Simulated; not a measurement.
# Ca5Sn3: one candidate structure, part 2 of 3

Where does Ca5Sn3 go from the start given, structure listed in a database for this formula (I4/mcm, No. 140)?

DFT PBE, scalar-relativistic, plane waves, PAW. Earlier steps stand in the parts before.

### Step 3. The relaxation

input.yaml: that of step 2 with these lines changed.

```diff
@@ -25,3 +25,3 @@
 kpoints:
-  mp_grid: { grid: [4, 4, 4] }
+  mp_grid: { grid: [8, 8, 8] }
 hamiltonian:
@@ -30,3 +30,2 @@
   occupations: { method: gaussian, width: 0.1 }
-  lower_state_search: "off"
 output:
@@ -35 +34,6 @@
   eigenvalues: true
+relax:
+  adjacent_minimum: "off"
+  f_tol: 0.01
+  max_steps: 80
+  cell: { stress_tol: 0.05 }
```

On the command line:

```sh
> dft run input.yaml --threads 4 --pin off --max-ram 10240MiB --backend cpu --events-out ev --progress --plain --runs-dir out
```

The log of the run:

```text
Warning: RAYON_NUM_THREADS=4 ignored (pool sized by the plan → 4); use --threads N
Engine: dft, aarch64-unknown-linux-gnu
Pseudopotentials: kind: paw
Pseudopotential: Ca, paw, valence charge 10, recommended cutoff 420 eV (normal), Ca.paw
Pseudopotential: Sn, paw, valence charge 14, recommended cutoff 420 eV (normal), Sn.paw
Functional definition: PBE
  parameter kappa = 0.804
  parameter beta = 0.06672455060314922
  exchange = pbe_x(kappa = kappa, mu = beta*pi^2/3)
  correlation = pbe_c(beta = beta)
Crystal: 16 atoms, lattice volume = 514.536 Å³
Basis set: ecut = 420 eV, 10053 PW (Γ), exchange–correlation on 144×144×144 points (8 copies of the dense FFT grid, shifted against one another)
Bands: 111, of which v1, the nominal top of the filled ones, is band 92 counted from 1 (91 counted from 0)
Symmetry: 16 space group operations
Space group: I4/mcm (ITA 140), of the structure as read, at distance tolerance 8.0e-5 Å
k-points: 59 of 512
Non-local potential: Ca, projectors of the file, l = 0: 3, l = 1: 2, l = 2: 2
Non-local potential: Sn, projectors of the file, l = 0: 2, l = 1: 2, l = 2: 2, l = 3: 2
PAW form: soft (Blöchl's): semilocal exchange-correlation on the pseudo side does not see the compensation charge
PAW one-centre angular grid: Ca, 110 points (default); XC on 64 Gauss nodes
PAW one-centre angular grid: Sn, 590 points (default); XC on 64 Gauss nodes
Initial density: superposition of atomic densities (neutral atoms: chi_scale 0, normalization atom), corrected by the library's trained network
Initial wavefunctions: pseudopotential atomic-orbital guess
Functional: x = pbe(κ = 0.804, μ = 0.2195149727645171), c = pbe(β = 0.06672455060314922)
SCF iter   1: F=—  HF=-54324.318106 eV  |F-HF|=—  |Δ(HF+E_count)|=         —  Δρ=2.51e-3  dr2=1.97e-1  ethr=1.77e-3  ⟨swp⟩=12.5  Hψ=34194  notcnv=0
preconditioner: auto → Kerker (q_TF=auto, 2.299 Å⁻¹)  [metal: Δε(μ)=0.004 eV  Ē_g=4.599 eV  σ=0.100 eV  W_gap=0.02  n_scr=104 (ndim 8)  ℏωp=10.9 eV  f_vac=0.000  D(μ)=4.09/eV (n_scr^D=14)]
SCF iter   2: F=—  HF=-54324.307575 eV  |F-HF|=—  |Δ(HF+E_count)|=   1.05e-2  Δρ=1.84e-3  dr2=1.27e-1  ethr=1.07e-4  ⟨swp⟩=1.0  Hψ=7552  notcnv=0
SCF iter   3: F=—  HF=-54324.286467 eV  |F-HF|=—  |Δ(HF+E_count)|=   2.11e-2  Δρ=6.65e-4  dr2=1.91e-2  ethr=6.88e-5  ⟨swp⟩=2.0  Hψ=6766  notcnv=0
SCF iter   4: F=—  HF=-54324.283146 eV  |F-HF|=—  |Δ(HF+E_count)|=   3.32e-3  Δρ=2.36e-4  dr2=7.38e-4  ethr=1.04e-5  ⟨swp⟩=2.0  Hψ=7000  notcnv=0
SCF iter   5: F=—  HF=-54324.283090 eV  |F-HF|=—  |Δ(HF+E_count)|=   5.65e-5  Δρ=5.99e-5  dr2=6.46e-5  ethr=4.01e-7  ⟨swp⟩=2.0  Hψ=7191  notcnv=0
SCF iter   6: F=—  HF=-54324.283130 eV  |F-HF|=—  |Δ(HF+E_count)|=   3.96e-5  Δρ=2.20e-5  dr2=5.58e-6  ethr=3.51e-8  ⟨swp⟩=2.9  Hψ=11419  notcnv=0  defer=50
SCF iter   7: F=—  HF=-54324.283129 eV  |F-HF|=—  |Δ(HF+E_count)|=   3.28e-7  Δρ=8.08e-6  dr2=1.01e-6  ethr=3.03e-9  ⟨swp⟩=2.0  Hψ=7761  notcnv=0  defer=50
SCF iter   8: F=—  HF=-54324.283129 eV  |F-HF|=—  |Δ(HF+E_count)|=   1.04e-7  Δρ=2.80e-6  dr2=1.31e-7  ethr=5.47e-10  ⟨swp⟩=2.0  Hψ=7764  notcnv=0  defer=50
SCF iter   9: F=-54324.283129 eV  HF=-54324.283129 eV  |F-HF|=4.14e-9  |Δ(HF+E_count)|=   1.77e-8  Δρ=9.44e-7  dr2=1.06e-8  ethr=5.43e-11  ⟨swp⟩=14.5  Hψ=33946  notcnv=0
SCF 1 converged in 9 iterations: F = -54324.283129 eV  dr2 = 1.06e-8
relax step   1: F+E_penalty+E_count = -54324.28312911 eV  Δ(F+E_penalty+E_count) = +0.000e0 eV  max|allowed force component| = 1.257e-1 eV/Å  Δτ_max = 0.0000 Å  P = +0.259 GPa  Ω = 514.536 Å³  (9 SCF iters, dr2 threshold 1.00e-7 eV, accepted)
Crystal: 16 atoms, lattice volume = 514.461 Å³
Basis set: ecut = 420 eV, 10037 PW (Γ), exchange–correlation on 144×144×144 points (8 copies of the dense FFT grid, shifted against one another)
Initial density: handed on by an earlier stage of this run
Initial wavefunctions: those handed on with the density
iter 1 solved again at ethr=8.11e-5 eV; its pass at ethr=3.10e-3 eV (dr2=1.49e-1 eV) is discarded
SCF iter   1: F=—  HF=-54324.330935 eV  |F-HF|=—  |Δ(HF+E_count)|=         —  Δρ=2.74e-3  dr2=1.65e-1  ethr=8.11e-5  ⟨swp⟩=2.0  Hψ=30242  notcnv=0
preconditioner: auto → Kerker (q_TF=auto, 2.299 Å⁻¹)  [metal: Δε(μ)=0.013 eV  Ē_g=4.531 eV  σ=0.100 eV  W_gap=0.07  n_scr=104 (ndim 8)  ℏωp=10.9 eV  f_vac=0.000  D(μ)=10.44/eV (n_scr^D=60)]
SCF iter   2: F=—  HF=-54324.310989 eV  |F-HF|=—  |Δ(HF+E_count)|=   1.99e-2  Δρ=1.57e-3  dr2=6.47e-2  ethr=8.11e-5  ⟨swp⟩=1.0  Hψ=6549  notcnv=0
SCF iter   3: F=—  HF=-54324.299418 eV  |F-HF|=—  |Δ(HF+E_count)|=   1.16e-2  Δρ=2.54e-4  dr2=2.04e-3  ethr=3.52e-5  ⟨swp⟩=2.0  Hψ=7475  notcnv=0
SCF iter   4: F=—  HF=-54324.299186 eV  |F-HF|=—  |Δ(HF+E_count)|=   2.32e-4  Δρ=1.33e-4  dr2=3.21e-4  ethr=1.11e-6  ⟨swp⟩=2.0  Hψ=7628  notcnv=0
SCF iter   5: F=—  HF=-54324.299178 eV  |F-HF|=—  |Δ(HF+E_count)|=   7.81e-6  Δρ=4.29e-5  dr2=1.67e-5  ethr=1.74e-7  ⟨swp⟩=2.0  Hψ=9647  notcnv=0
SCF iter   6: F=—  HF=-54324.299176 eV  |F-HF|=—  |Δ(HF+E_count)|=   2.39e-6  Δρ=1.61e-5  dr2=3.09e-6  ethr=9.08e-9  ⟨swp⟩=2.1  Hψ=9605  notcnv=0
SCF iter   7: F=-54324.299176 eV  HF=-54324.299176 eV  |F-HF|=1.25e-7  |Δ(HF+E_count)|=   1.18e-7  Δρ=4.79e-6  dr2=2.98e-7  ethr=5.37e-10  ⟨swp⟩=10.8  Hψ=31521  notcnv=0
SCF 2 converged in 7 iterations: F = -54324.299176 eV  dr2 = 2.98e-7
relax step   2: F+E_penalty+E_count = -54324.29917557 eV  Δ(F+E_penalty+E_count) = -1.605e-2 eV  max|allowed force component| = 7.189e-2 eV/Å  Δτ_max = 0.0497 Å  P = +0.001 GPa  Ω = 514.461 Å³  energy of the carried Pulay correction = +5.374e-6 eV  (7 SCF iters, dr2 threshold 9.88e-7 eV, accepted)
Crystal: 16 atoms, lattice volume = 515.529 Å³
iter 1 solved again at ethr=4.08e-6 eV; its pass at ethr=3.10e-3 eV (dr2=7.51e-3 eV) is discarded
SCF iter   1: F=—  HF=-54324.305236 eV  |F-HF|=—  |Δ(HF+E_count)|=         —  Δρ=7.98e-4  dr2=9.63e-3  ethr=4.08e-6  ⟨swp⟩=3.0  Hψ=29952  notcnv=0
preconditioner: auto → Kerker (q_TF=auto, 2.298 Å⁻¹)  [metal: Δε(μ)=0.028 eV  Ē_g=4.567 eV  σ=0.100 eV  W_gap=0.15  n_scr=104 (ndim 8)  ℏωp=10.8 eV  f_vac=0.000  D(μ)=7.18/eV (n_scr^D=34)]
SCF iter   2: F=—  HF=-54324.303821 eV  |F-HF|=—  |Δ(HF+E_count)|=   1.41e-3  Δρ=4.60e-4  dr2=3.79e-3  ethr=4.08e-6  ⟨swp⟩=1.0  Hψ=6549  notcnv=0
SCF iter   3: F=—  HF=-54324.303066 eV  |F-HF|=—  |Δ(HF+E_count)|=   7.55e-4  Δρ=6.24e-5  dr2=9.93e-5  ethr=2.06e-6  ⟨swp⟩=2.0  Hψ=7650  notcnv=0
SCF iter   4: F=—  HF=-54324.303109 eV  |F-HF|=—  |Δ(HF+E_count)|=   4.25e-5  Δρ=3.26e-5  dr2=2.17e-5  ethr=5.40e-8  ⟨swp⟩=2.2  Hψ=9643  notcnv=0
SCF iter   5: F=—  HF=-54324.303105 eV  |F-HF|=—  |Δ(HF+E_count)|=   4.06e-6  Δρ=1.06e-5  dr2=1.16e-6  ethr=1.18e-8  ⟨swp⟩=2.0  Hψ=7867  notcnv=0
SCF iter   6: F=-54324.303105 eV  HF=-54324.303105 eV  |F-HF|=1.02e-7  |Δ(HF+E_count)|=   1.30e-7  Δρ=3.86e-6  dr2=2.08e-7  ethr=1.76e-10  ⟨swp⟩=9.5  Hψ=28996  notcnv=0
SCF 3 converged in 6 iterations: F = -54324.303105 eV  dr2 = 2.08e-7
relax step   3: F+E_penalty+E_count = -54324.30310463 eV  Δ(F+E_penalty+E_count) = -3.929e-3 eV  max|allowed force component| = 2.748e-3 eV/Å  Δτ_max = 0.0137 Å  P = -0.008 GPa  Ω = 515.529 Å³  energy of the carried Pulay correction = -7.180e-5 eV  (6 SCF iters, dr2 threshold 3.23e-7 eV, accepted)
Initial wavefunctions: pseudopotential atomic-orbital guess (no wavefunctions were taken with the density)
iter 1 solved again at ethr=1.40e-7 eV; its pass at ethr=3.10e-3 eV (dr2=2.58e-4 eV) is discarded
SCF iter   1: F=—  HF=-54324.303128 eV  |F-HF|=—  |Δ(HF+E_count)|=         —  Δρ=4.30e-6  dr2=2.09e-7  ethr=1.40e-7  ⟨swp⟩=4.0  Hψ=50497  notcnv=0
preconditioner: auto → Kerker (q_TF=auto, 2.298 Å⁻¹)  [metal: Δε(μ)=0.012 eV  Ē_g=4.559 eV  σ=0.100 eV  W_gap=0.07  n_scr=104 (ndim 8)  ℏωp=10.8 eV  f_vac=0.000  D(μ)=7.74/eV (n_scr^D=36)]
SCF iter   2: F=—  HF=-54324.303180 eV  |F-HF|=—  |Δ(HF+E_count)|=   5.18e-5  Δρ=2.94e-6  dr2=1.30e-7  ethr=1.13e-10  ⟨swp⟩=2.7  Hψ=12309  notcnv=0
SCF iter   3: F=—  HF=-54324.303180 eV  |F-HF|=—  |Δ(HF+E_count)|=   9.21e-9  Δρ=1.18e-6  dr2=2.35e-8  ethr=7.08e-11  ⟨swp⟩=2.1  Hψ=7815  notcnv=0
SCF iter   4: F=—  HF=-54324.303180 eV  |F-HF|=—  |Δ(HF+E_count)|=   5.12e-9  Δρ=6.02e-7  dr2=4.03e-9  ethr=1.28e-11  ⟨swp⟩=2.0  Hψ=7788  notcnv=0
SCF iter   5: F=—  HF=-54324.303180 eV  |F-HF|=—  |Δ(HF+E_count)|=  2.33e-10  Δρ=1.78e-7  dr2=1.80e-10  ethr=2.19e-12  ⟨swp⟩=2.3  Hψ=11240  notcnv=0
SCF iter   6: F=-54324.303180 eV  HF=-54324.303180 eV  |F-HF|=4.37e-11  |Δ(HF+E_count)|=  2.91e-11  Δρ=4.38e-8  dr2=1.93e-11  ethr=1.00e-12  ⟨swp⟩=9.6  Hψ=26790  notcnv=0
SCF 4 converged in 6 iterations: F = -54324.303180 eV  dr2 = 1.93e-11
relax step   4: F+E_penalty+E_count = -54324.30317962 eV  Δ(F+E_penalty+E_count) = -7.499e-5 eV  max|allowed force component| = 2.726e-3 eV/Å  Δτ_max = 0.0000 Å  P = -0.008 GPa  Ω = 515.529 Å³  stress off target by 1.30e-2 GPa  SCF on the basis re-selected at this cell (its energy is not comparable with the rows above)  (6 SCF iters)
basis re-selected at this cell: Δ(F+E_penalty+E_count) = -7.499e-5 eV, ΔP = -0.000 GPa vs the last step (what re-selecting the basis moved, of the pressure what is left beyond the Pulay correction that the steps carried, after the strain that the cell walked since its last selection, with what the two solves' SCF thresholds leave and, on support functions, any second-order correction that the steps lacked; it is no measure of the basis error at this ecutwfc). This SCF's stress stands 1.30e-2 GPa from its target on what of the cell is left free (relax.cell.stress_tol is 5.00e-2 GPa) and its largest allowed force component is 2.73e-3 eV/Å (relax.f_tol is 1.00e-2 eV/Å): within both
SCF converged after 6 iterations
Free energy (F): -54324.303180 eV
Harris-Foulkes:  -54324.303180 eV  (|F-HF|=4.37e-11)
Internal energy: -54324.264486 eV  (E = F + TS)
E sigma→0 (E₀):  -54324.283833 eV
Entropy (-TS):   -0.038693 eV (-2.418 meV/atom)
Fermi energy:    7.227198 eV
--- Per-component energies (eV) ---
  E_band       = -2179.710292
  E_kinetic    = 3900.338338
  E_local      = -14677.224405  (includes V_loc(G=0)·N_el)
  E_nonlocal   = 442.804208
  E_hartree    = 6616.429647
  E_xc         = -3664.075268
  E_vxc        = -2284.742340  (∫ρ·V_xc dr)
  E_paw        = -33410.799491  (= ΣΔE_a)
  E_vpaw       = -2793.745329  (= ΣTr[D̂ρ^β])
  E_aug_tail   = -0.000065  (compensation charges beyond the density's cutoff)
  E_ewald      = -13531.737449
  E_smearing   = -0.038693  (= −TS)
  E_closure    = 0.000000  (closes the sum)
  Σ components = -54324.303180   (vs F -54324.303180, Δ=0.00e0)
--- Forces (eV/Å), atoms counted from 1 ---
  atom   1  Ca     0.00095570     0.00095570    -0.00248208
  atom   2  Ca    -0.00095570    -0.00095570     0.00248208
  atom   3  Ca    -0.00095570    -0.00095570    -0.00248208
  atom   4  Ca    -0.00095570     0.00095570    -0.00248208
  atom   5  Ca    -0.00095570     0.00095570     0.00248208
  atom   6  Ca     0.00095570     0.00095570     0.00248208
  atom   7  Ca     0.00095570    -0.00095570     0.00248208
  atom   8  Ca     0.00095570    -0.00095570    -0.00248208
  atom   9  Ca    -0.00000000    -0.00000000    -0.00000000
  atom  10  Ca    -0.00000000     0.00000000     0.00000000
  atom  11  Sn     0.00272592     0.00272592     0.00000000
  atom  12  Sn    -0.00272592    -0.00272592     0.00000000
  atom  13  Sn    -0.00272592     0.00272592     0.00000000
  atom  14  Sn     0.00272592    -0.00272592     0.00000000
  atom  15  Sn     0.00000000    -0.00000000     0.00000000
  atom  16  Sn     0.00000000     0.00000000     0.00000000
  max |Σ_I F_I| component: 1.73e-18 eV/Å
--- Stress (GPa, compression-positive) ---
       -0.013011       0.000000       0.000000
        0.000000      -0.013011      -0.000000
       -0.000000      -0.000000       0.001390
  P = ⅓ Tr σ = -0.0082 GPa (-0.082 kbar)
--- Band table (eV; the first three rows and the last of 59) ---
  k-point 0: bands = ["-34.1294", "-34.1254", "-34.1253", "-34.1253", "-34.1237", "-34.1218", "-34.1217", "-34.1217", "-33.7809", "-33.7808", "-15.2099", "-15.2095", "-15.1954", "-15.1908", "-15.1908", "-15.1855", "-15.1855", "-15.1841", "-15.1762", "-15.1527", "-15.1441", "-15.1441", "-15.1355", "-15.1175", "-15.1175", "-15.1136", "-15.1074", "-15.1045", "-15.0960", "-15.0960", "-15.0951", "-15.0951", "-15.0860", "-15.0851", "-14.8505", "-14.8426", "-14.7946", "-14.7946", "-14.7938", "-14.7938", "-13.3971", "-13.3950", "-13.2811", "-13.2785", "-13.2578", "-13.2578", "-13.1784", "-13.1784", "-13.1658", "-13.1641", "-13.1491", "-13.1446", "-13.1446", "-13.1446", "-13.1360", "-13.1336", "-13.1283", "-13.1283", "-13.1199", "-13.1190", "-13.1139", "-13.1139", "-13.1116", "-13.1105", "-13.1070", "-13.1070", "-13.1050", "-13.1050", "-13.0956", "-13.0954", "-0.8521", "-0.1942", "0.7906", "0.9887", "1.4686", "1.4686", "4.4109", "4.8796", "4.8990", "5.0942", "5.0942", "5.3980", "5.4327", "5.4327", "5.5826", "6.5368", "6.5368", "6.7614", "6.9042", "7.0727", "7.1207", "7.1207", "7.2036", "7.2857", "8.4355", "8.4355", "8.4771", "8.7462", "8.7976", "8.7976", "8.8521", "9.1633", "9.2227", "9.5922", "9.6521", "9.7654", "9.7654", "9.8291", "9.8291", "9.8786", "9.9605"]
  k-point 1: bands = ["-34.1292", "-34.1256", "-34.1254", "-34.1253", "-34.1235", "-34.1218", "-34.1217", "-34.1217", "-33.7809", "-33.7808", "-15.2100", "-15.2086", "-15.1957", "-15.1921", "-15.1899", "-15.1859", "-15.1854", "-15.1846", "-15.1746", "-15.1516", "-15.1463", "-15.1442", "-15.1326", "-15.1170", "-15.1161", "-15.1121", "-15.1072", "-15.1037", "-15.0981", "-15.0965", "-15.0962", "-15.0955", "-15.0873", "-15.0866", "-14.8499", "-14.8432", "-14.7949", "-14.7942", "-14.7941", "-14.7935", "-13.3968", "-13.3950", "-13.2809", "-13.2787", "-13.2592", "-13.2592", "-13.1784", "-13.1783", "-13.1645", "-13.1631", "-13.1478", "-13.1445", "-13.1445", "-13.1438", "-13.1359", "-13.1338", "-13.1290", "-13.1288", "-13.1198", "-13.1190", "-13.1143", "-13.1143", "-13.1116", "-13.1107", "-13.1071", "-13.1066", "-13.1054", "-13.1050", "-13.0956", "-13.0954", "-0.8036", "-0.2300", "0.7951", "0.9654", "1.4276", "1.4762", "4.4786", "4.6859", "4.8579", "4.8945", "5.1738", "5.2155", "5.5761", "5.8458", "5.8865", "6.2841", "6.5492", "6.7290", "7.0050", "7.1173", "7.1297", "7.1603", "7.1737", "7.3672", "8.2658", "8.4749", "8.5286", "8.6889", "8.7497", "8.8251", "8.8881", "9.0379", "9.0709", "9.3000", "9.3295", "9.6542", "9.8021", "9.8500", "10.0955", "10.1076", "10.1112"]
  k-point 2: bands = ["-34.1285", "-34.1262", "-34.1256", "-34.1253", "-34.1231", "-34.1223", "-34.1217", "-34.1214", "-33.7809", "-33.7808", "-15.2105", "-15.2063", "-15.1967", "-15.1939", "-15.1878", "-15.1869", "-15.1857", "-15.1844", "-15.1711", "-15.1518", "-15.1490", "-15.1439", "-15.1257", "-15.1156", "-15.1132", "-15.1103", "-15.1066", "-15.1035", "-15.1007", "-15.0988", "-15.0982", "-15.0965", "-15.0911", "-15.0900", "-14.8483", "-14.8446", "-14.7956", "-14.7949", "-14.7933", "-14.7928", "-13.3961", "-13.3951", "-13.2805", "-13.2793", "-13.2623", "-13.2623", "-13.1783", "-13.1783", "-13.1614", "-13.1604", "-13.1448", "-13.1445", "-13.1442", "-13.1418", "-13.1356", "-13.1343", "-13.1309", "-13.1302", "-13.1197", "-13.1191", "-13.1153", "-13.1152", "-13.1114", "-13.1109", "-13.1072", "-13.1062", "-13.1058", "-13.1048", "-13.0956", "-13.0953", "-0.6714", "-0.3089", "0.7912", "0.9117", "1.3346", "1.4550", "4.5295", "4.5569", "4.6740", "4.8983", "5.1776", "5.5512", "5.7309", "5.9208", "6.1658", "6.4221", "6.4532", "6.5646", "6.8908", "7.0759", "7.0790", "7.1725", "7.4825", "7.6326", "8.0448", "8.3789", "8.4668", "8.5635", "8.6901", "8.8358", "8.8608", "8.8833", "9.0479", "9.0494", "9.0956", "9.5443", "9.6061", "9.9047", "10.0150", "10.1182", "10.2852"]
  k-point 58: bands = ["-34.1287", "-34.1258", "-34.1258", "-34.1250", "-34.1244", "-34.1222", "-34.1212", "-34.1212", "-33.7809", "-33.7808", "-15.2154", "-15.2034", "-15.2003", "-15.2003", "-15.1893", "-15.1823", "-15.1804", "-15.1804", "-15.1695", "-15.1549", "-15.1462", "-15.1462", "-15.1223", "-15.1212", "-15.1204", "-15.1105", "-15.1081", "-15.1081", "-15.1040", "-15.1040", "-15.0895", "-15.0895", "-15.0869", "-15.0843", "-14.8514", "-14.8416", "-14.7944", "-14.7944", "-14.7942", "-14.7942", "-13.3971", "-13.3950", "-13.2813", "-13.2785", "-13.2580", "-13.2580", "-13.1783", "-13.1783", "-13.1658", "-13.1641", "-13.1491", "-13.1446", "-13.1446", "-13.1446", "-13.1357", "-13.1335", "-13.1283", "-13.1283", "-13.1197", "-13.1193", "-13.1140", "-13.1140", "-13.1116", "-13.1105", "-13.1068", "-13.1068", "-13.1049", "-13.1049", "-13.0960", "-13.0950", "-0.7733", "-0.1946", "0.6426", "0.9600", "1.4457", "1.4457", "4.8728", "4.8839", "4.9687", "5.0754", "5.0754", "5.2742", "5.8145", "6.1469", "6.1469", "6.2003", "6.2930", "6.2930", "6.3770", "6.3770", "6.4447", "6.8919", "7.1770", "7.8179", "8.3701", "8.5437", "8.6922", "8.6922", "9.0496", "9.1827", "9.1827", "9.3932", "9.4024", "9.5457", "9.5555", "9.5555", "9.6578", "9.6578", "9.8290", "9.9018", "9.9444"]
--- Relaxed structure (3 steps of the walk, 3 accepted, 1 SCFs on fresh bases) ---
  F+E_penalty+E_count = -54324.30317962 eV   max|allowed force component| = 2.726e-3 eV/Å   (the final SCF, on the basis selected at the relaxed cell)
  cell:  # Å, volume = 515.5294 Å³
    - [-4.080051337314762, 4.080051337314762, 7.742160799146996]
    - [4.080051337314762, -4.080051337314762, 7.742160799146996]
    - [4.080051337314762, 4.080051337314762, -7.742160799146996]
  atoms:
    - { symbol: Ca, position: [0.8179158601006251, 0.31791586010062506, 0.8504001900336645] }
    - { symbol: Ca, position: [0.18208413989937489, 0.6820841398993749, 0.14959980996633565] }
    - { symbol: Ca, position: [0.4675156700669607, 0.9675156700669607, 0.14959980996633565] }
    - { symbol: Ca, position: [0.317915860100625, 0.4675156700669607, 0.5000000000000001] }
    - { symbol: Ca, position: [0.032484329933039346, 0.18208413989937508, 0.5000000000000001] }
    - { symbol: Ca, position: [0.5324843299330395, 0.032484329933039346, 0.8504001900336645] }
    - { symbol: Ca, position: [0.6820841398993749, 0.5324843299330393, 0.5] }
    - { symbol: Ca, position: [0.9675156700669607, 0.8179158601006251, 0.5] }
    - { symbol: Ca, position: [-3.819961846592439e-19, -3.0218067924483757e-19, -1.5963101082881275e-19] }
    - { symbol: Ca, position: [0.5, 0.5, -1.5963101082881241e-19] }
    - { symbol: Sn, position: [0.12551575723353364, 0.6255157572335335, 0.7510315144670673] }
    - { symbol: Sn, position: [0.8744842427664663, 0.3744842427664663, 0.24896848553293255] }
    - { symbol: Sn, position: [0.6255157572335337, 0.8744842427664662, 0.49999999999999994] }
    - { symbol: Sn, position: [0.37448424276646625, 0.1255157572335337, 0.49999999999999994] }
    - { symbol: Sn, position: [0.25, 0.25, -1.5963101082881253e-19] }
    - { symbol: Sn, position: [0.75, 0.75, -1.5963101082881256e-19] }
```

Run time: 9.9 min. Hardware: 4 threads of Arm Neoverse N1, shared host; peak memory 3 GiB.

The steps of the relaxation:

```
step  energy from step 1 (eV/cell)  largest force component (eV/Å)  pressure (GPa)  volume (Å³)
   1                        0.0000                          0.1257            0.26       514.54
   2                       -0.0160                          0.0719            0.00       514.46
   3                       -0.0200                          0.0027           -0.01       515.53
   4                       -0.0201                          0.0027           -0.01       515.53
```

Step 1 is the start. Step 4 repeats the geometry before it on a plane-wave basis chosen anew for that cell, so its energy need not be comparable with the rows above.

Lengths and angles in the start's conventional setting:

|  | before | after | change |
| --- | --- | --- | --- |
| a (Å) | 8.150 | 8.160 | +0.1 % |
| b (Å) | 8.150 | 8.160 | +0.1 % |
| c (Å) | 15.492 | 15.484 | 0.0 % |
| volume (Å³/atom) | 32.16 | 32.22 | +0.2 % |
| shortest distance (Å) | 2.868 | 2.897 | +1.0 % |
| space group (0.01 Å) | I4/mcm | I4/mcm | same |

The run keeps the 16 symmetry operations of the start, so it could not have lowered the symmetry.

(Part 2 of 3 ends here.)
